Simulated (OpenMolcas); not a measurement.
# Os³⁺ among point charges: CASSCF and CASPT2 levels and susceptibility, part 2 of 2

Aim: the splitting of the states of Os³⁺ in the field of 6 point charges, its lowest levels with spin-orbit coupling and its magnetic susceptibility.

OpenMolcas 26.06; ANO-RCC-VDZP, DKH2, active space 5 electrons in 5 orbitals (5d), orbitals: per spin and parity. Surroundings: 6 point charges of -0.5 e arranged as a trigonal antiprism (D3d), 1.85 Å from the ion, with a polar angle of 59.1° against the regular 54.74°.

**7. CASPT2: IPEA 0.25, imaginary shift 0.1 (closed shells correlated: 5s 5p)**

a.inp reads:

```
>>> COPY JOB001 $Project.JobIph
&CASPT2
Multistate=1 1
Frozen=14 16
IPEA=0.25
Imaginary=0.1
MaxIter=60
WThr=0.0 0.3 0.05
PrWF=0.5
NoMix
>>> COPY JOB002 $Project.JobIph
&CASPT2
Multistate=24 1 2 3 4 5 6 7 8 9 10 11 12 13 14 15 16 17 18 19 20 21 22
23 24
NoMult
Frozen=14 16
IPEA=0.25
Imaginary=0.1
MaxIter=60
WThr=0.0 0.3 0.05
PrWF=0.5
NoMix
>>> COPY JOB003 $Project.JobIph
&CASPT2
Multistate=75 1 2 3 4 5 6 7 8 9 10 11 12 13 14 15 16 17 18 19 20 21 22
23 24 25 26 27 28 29 30 31 32 33 34 35 36 37 38 39 40 41 42 43 44 45 46
47 48 49 50 51 52 53 54 55 56 57 58 59 60 61 62 63 64 65 66 67 68 69 70
71 72 73 74 75
NoMult
Frozen=14 16
IPEA=0.25
Imaginary=0.1
MaxIter=60
WThr=0.0 0.3 0.05
PrWF=0.5
NoMix
```

On the command line:

```
$ OMP_NUM_THREADS=1 MOLCAS_MEM=1689 MOLCAS_PROJECT=a pymolcas a.inp > a.log
```

Output:

```text
Orbital specifications:
      -----------------------

      Symmetry species                           1   2
                                                ag  au
      Frozen orbitals                           14  16
      Inactive orbitals                          1   3
      Active orbitals                            5   0
      Secondary orbitals                        16  13
      Deleted orbitals                           0   0
      Number of basis functions                 36  32
Type of calculation                        SS-CASPT2
      Fock operator                              state-specific
      IPEA shift                                 0.25
      Real shift                                 0.00
      Imaginary shift                            0.10
      The input orbitals will be transformed to quasi-canonical
Reference energy:      -17238.3984918967
      E2 (Non-variational):      -0.2045220327
      Shift correction:          -0.0000774307
      E2 (Variational):          -0.2045994634
      Total energy:          -17238.6030913600
      Residual norm:              0.0000004119
      Reference weight:           0.96441
      Contributions to the CASPT2 correlation energy
      Active & Virtual Only:         -0.0365782797
      One Inactive Excited:          -0.1036479657
      Two Inactive Excited:          -0.0642957873
::    CASPT2 Root  1     Total energy: -17238.60309136
Orbital specifications:
      -----------------------

      Symmetry species                           1   2
                                                ag  au
      Frozen orbitals                           14  16
      Inactive orbitals                          1   3
      Active orbitals                            5   0
      Secondary orbitals                        16  13
      Deleted orbitals                           0   0
      Number of basis functions                 36  32
Type of calculation                        SS-CASPT2
      Fock operator                              state-specific
      IPEA shift                                 0.25
      Real shift                                 0.00
      Imaginary shift                            0.10
      The input orbitals will be transformed to quasi-canonical
Reference energy:      -17238.2999934957
      E2 (Non-variational):      -0.2134466504
      Shift correction:          -0.0001261684
      E2 (Variational):          -0.2135728188
      Total energy:          -17238.5135663145
      Residual norm:              0.0000001020
      Reference weight:           0.96035
      Contributions to the CASPT2 correlation energy
      Active & Virtual Only:         -0.0432079225
      One Inactive Excited:          -0.1032881524
      Two Inactive Excited:          -0.0669505755
Reference energy:      -17238.2996716329
      E2 (Non-variational):      -0.2132312735
      Shift correction:          -0.0001354823
      E2 (Variational):          -0.2133667559
      Total energy:          -17238.5130383887
      Residual norm:              0.0000002002
      Reference weight:           0.96034
      Contributions to the CASPT2 correlation energy
      Active & Virtual Only:         -0.0430637462
      One Inactive Excited:          -0.1034144201
      Two Inactive Excited:          -0.0667531072
::    CASPT2 Root  1     Total energy: -17238.51356631
::    CASPT2 Root  2     Total energy: -17238.51303839
::    CASPT2 Root  3     Total energy: -17238.51297348
::    CASPT2 Root  4     Total energy: -17238.50304528
::    CASPT2 Root  5     Total energy: -17238.50318564
::    CASPT2 Root  6     Total energy: -17238.50006616
::    CASPT2 Root  7     Total energy: -17238.49838655
::    CASPT2 Root  8     Total energy: -17238.49810287
::    CASPT2 Root  9     Total energy: -17238.49793707
::    CASPT2 Root 10     Total energy: -17238.48721735
::    CASPT2 Root 11     Total energy: -17238.48308682
::    CASPT2 Root 12     Total energy: -17238.48313424
::    CASPT2 Root 13     Total energy: -17238.48034103
::    CASPT2 Root 14     Total energy: -17238.48048707
::    CASPT2 Root 15     Total energy: -17238.46867035
::    CASPT2 Root 16     Total energy: -17238.46861266
::    CASPT2 Root 17     Total energy: -17238.46874689
::    CASPT2 Root 18     Total energy: -17238.43281820
::    CASPT2 Root 19     Total energy: -17238.42853570
::    CASPT2 Root 20     Total energy: -17238.42850637
::    CASPT2 Root 21     Total energy: -17238.42906440
::    CASPT2 Root 22     Total energy: -17238.42141547
::    CASPT2 Root 23     Total energy: -17238.41784086
::    CASPT2 Root 24     Total energy: -17238.41782285
Orbital specifications:
      -----------------------

      Symmetry species                           1   2
                                                ag  au
      Frozen orbitals                           14  16
      Inactive orbitals                          1   3
      Active orbitals                            5   0
      Secondary orbitals                        16  13
      Deleted orbitals                           0   0
      Number of basis functions                 36  32
Type of calculation                        SS-CASPT2
      Fock operator                              state-specific
      IPEA shift                                 0.25
      Real shift                                 0.00
      Imaginary shift                            0.10
      The input orbitals will be transformed to quasi-canonical
Reference energy:      -17238.2602161646
      E2 (Non-variational):      -0.2126792865
      Shift correction:          -0.0000916008
      E2 (Variational):          -0.2127708873
      Total energy:          -17238.4729870519
      Residual norm:              0.0000004369
      Reference weight:           0.96225
      Contributions to the CASPT2 correlation energy
      Active & Virtual Only:         -0.0424956248
      One Inactive Excited:          -0.1044187053
      Two Inactive Excited:          -0.0657649565
Reference energy:      -17238.2588628461
      E2 (Non-variational):      -0.2130450444
      Shift correction:          -0.0000965630
      E2 (Variational):          -0.2131416074
      Total energy:          -17238.4720044535
      Residual norm:              0.0000005560
      Reference weight:           0.96185
      Contributions to the CASPT2 correlation energy
      Active & Virtual Only:         -0.0428439486
      One Inactive Excited:          -0.1045169847
      Two Inactive Excited:          -0.0656841111
::    CASPT2 Root  1     Total energy: -17238.47298705
::    CASPT2 Root  2     Total energy: -17238.47200445
::    CASPT2 Root  3     Total energy: -17238.47195936
::    CASPT2 Root  4     Total energy: -17238.46253115
::    CASPT2 Root  5     Total energy: -17238.46002178
::    CASPT2 Root  6     Total energy: -17238.45995311
::    CASPT2 Root  7     Total energy: -17238.45980827
::    CASPT2 Root  8     Total energy: -17238.45789502
::    CASPT2 Root  9     Total energy: -17238.45783266
::    CASPT2 Root 10     Total energy: -17238.45631867
::    CASPT2 Root 11     Total energy: -17238.45319137
::    CASPT2 Root 12     Total energy: -17238.45320986
::    CASPT2 Root 13     Total energy: -17238.44827059
::    CASPT2 Root 14     Total energy: -17238.44511448
::    CASPT2 Root 15     Total energy: -17238.44459382
::    CASPT2 Root 16     Total energy: -17238.44433205
::    CASPT2 Root 17     Total energy: -17238.44401196
::    CASPT2 Root 18     Total energy: -17238.44401467
::    CASPT2 Root 19     Total energy: -17238.43980393
::    CASPT2 Root 20     Total energy: -17238.43654788
::    CASPT2 Root 21     Total energy: -17238.43646260
::    CASPT2 Root 22     Total energy: -17238.42924665
::    CASPT2 Root 23     Total energy: -17238.42923820
::    CASPT2 Root 24     Total energy: -17238.42923664
::    CASPT2 Root 25     Total energy: -17238.42441583
::    CASPT2 Root 26     Total energy: -17238.42300822
::    CASPT2 Root 27     Total energy: -17238.42320289
::    CASPT2 Root 28     Total energy: -17238.42022892
::    CASPT2 Root 29     Total energy: -17238.41895059
::    CASPT2 Root 30     Total energy: -17238.41917279
```

This run: 19 s of run time, 1 thread of Arm Neoverse N1, shared host.

SS-CASPT2: lowest energy less the reference's lowest, -0.2046 hartree; reference weights 0.949 to 0.964.

Spin-free states, with their symmetry labels:

| state | degeneracy | E (cm-1) | free-ion L (%) |
| --- | --- | --- | --- |
| 6A1 | 1 | 0 | S (100) |
| 4A2 | 1 | 19648 | G (70) |
| 4E | 2 | 19771 | G (71) |
| 4E | 2 | 21942 | G (93) |
| 4A1 | 1 | 22611 | G (96) |
| 4A1 | 1 | 22980 | G (100) |
| 4E | 2 | 23061 | G (99) |
| 4A1 | 1 | 25431 | D (91) |
| 4E | 2 | 26333 | D (86) |
| 4E | 2 | 26925 | D (75) |
| 2A1 | 1 | 28555 | I (53) |
| 2E | 2 | 28775 | I (54) |
| 4E | 2 | 29500 | P (58) |
| 4A2 | 1 | 29502 | P (70) |
| 2A2 | 1 | 30849 | I (76) |
| 2E | 2 | 31408 | I (79) |
| 2A2 | 1 | 31447 | I (79) |
| 2E | 2 | 31874 | I (78) |
| 2A1 | 1 | 32213 | I (78) |
| 2E | 2 | 32897 | I (89) |
| 2A1 | 1 | 33979 | I (99) |
| 2A1 | 1 | 34672 | I (42) |
| 2E | 2 | 34815 | D (44) |
| 2E | 2 | 34914 | D (64) |

With spin-orbit coupling:

```tsv
E (cm-1)	Degeneracy	Label	2S+1	g
0	2	E1/2	6	1.37 5.52 5.52
96	2	E3/2	6	0.00 0.00 5.82
180	2	E1/2	6	0.29 0.29 9.14
14590	2	E1/2	4	0.83 2.70 2.70
16960	2	E3/2	4	0.00 0.00 2.49
17690	2	E1/2	4	0.47 0.47 3.10
19730	2	E1/2	4	0.02 1.04 1.04
19990	2	E3/2	4	0.00 0.00 0.98
20720	2	E1/2	4	2.20 2.20 2.81
20830	2	E1/2	4	1.62 1.66 1.66
21270	2	E3/2	4	0.00 0.00 1.54
21300	2	E1/2	4	0.33 0.33 3.61
22200	2	E1/2	4	0.13 0.59 0.59
22340	2	E3/2	4	0.00 0.00 3.35
22830	2	E1/2	4	1.72 1.72 5.86
23000	2	E1/2	4	0.36 0.36 3.77
23410	2	E3/2	4	0.00 0.00 1.96
23450	2	E1/2	4	2.80 3.91 3.91
23650	2	E1/2	4	0.10 0.99 0.99
24040	2	E3/2	4	0.00 0.00 4.07
24060	2	E1/2	4	1.56 1.56 2.47
24400	2	E1/2	4	0.43 2.10 2.10
24550	2	E1/2	4	1.29 1.98 1.98
24590	2	E3/2	4	0.00 0.00 6.63
```

Powder χT (cm³ K/mol): 2.02 at 2 K, 2.11 at 5 K, 2.25 at 10 K, 2.54 at 20 K, 3.24 at 50 K, 3.76 at 100 K, 3.93 at 150 K, 4.01 at 200 K, 4.04 at 250 K, 4.06 at 300 K.

**8. The methods side by side**

A. CASSCF
B. SS-CASPT2, IPEA 0.25, imaginary shift 0.1 (closed shells correlated: 5s 5p)

| method | ground state | first gap with spin-orbit (cm-1) | χT at 300 K |
| --- | --- | --- | --- |
| A | 6A1 | 79.4 | 4.13 |
| B | 6A1 | 95.7 | 4.06 |

**9. Outcome**

What follows sums up all 2 parts.

| quantity | value |
| --- | --- |
| method | SS-CASPT2, IPEA 0.25, imaginary shift 0.1 (closed shells correlated: 5s 5p) |
| spin-free ground state | 6A1, 1-fold in its orbital part |
| lowest level | 2-fold E1/2, g = 1.37, 5.52, 5.52 |
| next level | 95.7 cm⁻¹ |
| χT at 300 K | 4.06 cm³ K/mol |
| effective moment at 300 K | 5.70 μB |

Cost by method:

| method | time of its own steps | time with the reference |
| --- | --- | --- |
| A. CASSCF | 42 s | 42 s |
| B. SS-CASPT2, IPEA 0.25, imaginary shift 0.1, +5s 5p | 19 s | 60 s |

Times are of one thread on a shared host.

An active space of the d shell alone favours high spin; real ions in strong fields can be low spin. CASPT2 does not keep the components of a term degenerate, and the means are used. The field of point charges can differ much from that of real complexes. With metal d orbitals alone active, the gaps between spin states are rough; where two lie within a few thousand cm-1, their order is open. Point charges carry no covalency, so the field is a model and not that of real ligands.
